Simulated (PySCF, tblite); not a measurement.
# C6H15P: geometry, infrared bands, NMR shifts, electronic excitations and core binding energies

Aim: predict the infrared bands, NMR shifts, electronic excitations and core binding energies of C6H15P (`CCP(CC)CC`).

The runs use tblite 0.8.0 and PySCF 2.14.0, with density-fitted response routines of our own; the level of theory stands in each step. All values are computed, except where a source is named. Atoms count from 0, in the outputs and in this text.

## Step 1: The molecule as given

22 atoms, charge 0, multiplicity 1; geometry from: force field or distance geometry start.

Bonds of the start (Å): C0–C1 1.51, C1–P2 1.84, P2–C3 1.84, C3–C4 1.52, P2–C5 1.86, C5–C6 1.52, C0–H7 1.10, C0–H8 1.09, C0–H9 1.10, C1–H10 1.10, C1–H11 1.10, C3–H12 1.08, C3–H13 1.10, C4–H14 1.10, C4–H15 1.09, C4–H16 1.10, C5–H17 1.09, C5–H18 1.11, C6–H19 1.10, C6–H20 1.10, C6–H21 1.09.

## Step 2: Relaxing the molecule with GFN2-xTB

The job: settings as JSON, then the geometry in Å.

```
{"job": {"kind": "relax", "xc": "GFN2-xTB", "basis": "xTB"}, "charge": 0, "multiplicity": 1}
C     -1.593700    -2.267100     0.323400
C     -0.267300    -1.557600     0.463000
P     -0.109500    -0.079000    -0.614800
C      1.561600     0.530900    -0.140100
C      2.674500    -0.320200    -0.726000
C     -1.178500     1.118900     0.317600
C     -1.214900     2.495600    -0.334100
H     -2.428200    -1.619000     0.637700
H     -1.775600    -2.577800    -0.710000
H     -1.629800    -3.163100     0.955400
H     -0.110800    -1.282100     1.518200
H      0.525300    -2.274100     0.209700
H      1.678200     1.555700    -0.470100
H      1.663000     0.536200     0.956700
H      2.614000    -0.330400    -1.825200
H      2.642200    -1.350700    -0.361300
H      3.651300     0.101800    -0.455100
H     -2.196400     0.722400     0.364300
H     -0.817500     1.214100     1.357700
H     -0.223000     2.966300    -0.343400
H     -1.889700     3.158300     0.234800
H     -1.585600     2.440500    -1.359100
```

Command:

```console
OMP_NUM_THREADS=1 python probes_run.py task.json out
```

The driver reads the jobs from task.json and runs them one after another.

**Question.** This job is followed by: GFN2-xTB harmonic vibrations, gas phase; PBE0-D3(BJ)/def2-SVP geometry optimisation, gas phase; GIAO PBE0/pcSseg-1 NMR shielding, non-relativistic, gas phase; TDDFT PBE0/def2-SVPD, vertical, gas phase, core orbitals frozen in the response; GIAO wB97X-D/pcSseg-1 NMR shielding, non-relativistic, gas phase; delta-SCF UKS SCAN, pcX-2 on the ionised atom, pcseg-1 elsewhere, spin-free X2C. What will the session give for the following? strongest single infrared mode (GFN2-xTB); zero-point energy (GFN2-xTB); point group; rotational constants (main isotopes); ¹³C shifts against TMS (PBE0/pcSseg-1, means over atoms taken as alike); ¹H shifts against TMS (PBE0/pcSseg-1, means over atoms taken as alike); ³¹P shifts against H3PO4 (PBE0/pcSseg-1); surface potential, 1st and 99th percentile; lowest singlet (PBE0/def2-SVPD); brightest single state of those computed; lowest triplet; vertical ionisation energy (ΔSCF); C1s binding energies, SCAN/pcX-2; P1s binding energies, SCAN/pcX-2; P2p binding energies, SCAN/pcX-2; range of the shift of P2.

The runs gave:

| quantity | value |
| --- | --- |
| strongest single infrared mode (GFN2-xTB) | 2929 cm⁻¹, 75 km/mol |
| zero-point energy (GFN2-xTB) | 122.7 kcal/mol |
| point group | C3 |
| rotational constants (main isotopes) | 1.85, 1.85, 1.02 GHz |
| ¹³C shifts against TMS (PBE0/pcSseg-1, means over atoms taken as alike) | 25.2, 11.6 ppm |
| ¹H shifts against TMS (PBE0/pcSseg-1, means over atoms taken as alike) | 1.11, 1.06 ppm |
| ³¹P shifts against H3PO4 (PBE0/pcSseg-1) | -40.3 ppm |
| measured, and computed on the same scale | P2 δ -20.0, -40.3 ppm |
| surface potential, 1st and 99th percentile | -1.34 V and 0.62 V |
| lowest singlet (PBE0/def2-SVPD) | 6.11 eV (203 nm), f = 0.085 |
| brightest single state of those computed | state 4, 6.80 eV, f = 0.153 |
| lowest triplet | 5.23 eV |
| vertical ionisation energy (ΔSCF) | 8.13 eV |
| C1s binding energies, SCAN/pcX-2 | C0 290.50, C1 290.17 eV |
| P1s binding energies, SCAN/pcX-2 | P2 2149.05 eV |
| P2p binding energies, SCAN/pcX-2 | P2 135.77 eV |
| range of the shift of P2 | -40.3 to -38.9 ppm |

**Reading.** All 60 modes are real, so the xTB geometry is a minimum. The strongest single mode, at 2929 cm⁻¹, has its largest shares on H13, H18 and H10 (the list is cut at 3 atoms). GFN2-xTB is a fitted tight-binding method: band positions and strengths are rough. Its intensities can rank the bands wrongly. Relaxing lowered the energy by 0.167 eV in 3 steps; the close pair that moved most is P2–C3, from 1.918 to 1.861 Å (PBE0/def2-SVP). At PBE0/pcSseg-1: The widest tensor belongs to C1, C3, C5: span 31 ppm, with a paramagnetic part of -97 ppm. The one measured ³¹P shift is missed by -20.3 ppm (computed less measured, unscaled). Vibration, temperature and solvent are missing from the calculation, and it holds one conformer, so part of the miss against the measured shifts is not the functional's. At PBE0/def2-SVPD, the highest states lie near or above the ionisation energy, where they hang on the basis. ΔSCF puts the ionisation energy at 8.13 eV, 1.87 eV above −ε(HOMO). C0 (methyl carbon) binds its C1s electron 0.33 eV more tightly than C1 (sp3 CH2 bonded to P). In ppm, P2 moves most: its shift spreads over 1.4 ppm, from -40.3 (PBE0/pcSseg-1) to -38.9 (wB97X-D/pcSseg-1).

**Sources of the measured values.**

From E. Pretsch, P. Bühlmann, M. Badertscher, Structure Determination of Organic Compounds, 4th ed., Springer 2009: ³¹P shift of P2 against 85 % H3PO4 (phase not stated) -20 ppm.

Run times (inputs of 22 atoms), wall time on one thread of Intel Xeon Platinum 8259CL, for example: wB97X-D/pcSseg-1 NMR shielding in PySCF, 52 s; PBE0/pcSseg-1 NMR shielding in PySCF, 57 s; PBE0-D3(BJ)/def2-SVP geometry optimisation in PySCF, 71 s; TDDFT PBE0/def2-SVPD in PySCF, 2.4 min. The hosts were shared with other jobs, which can slow a run.
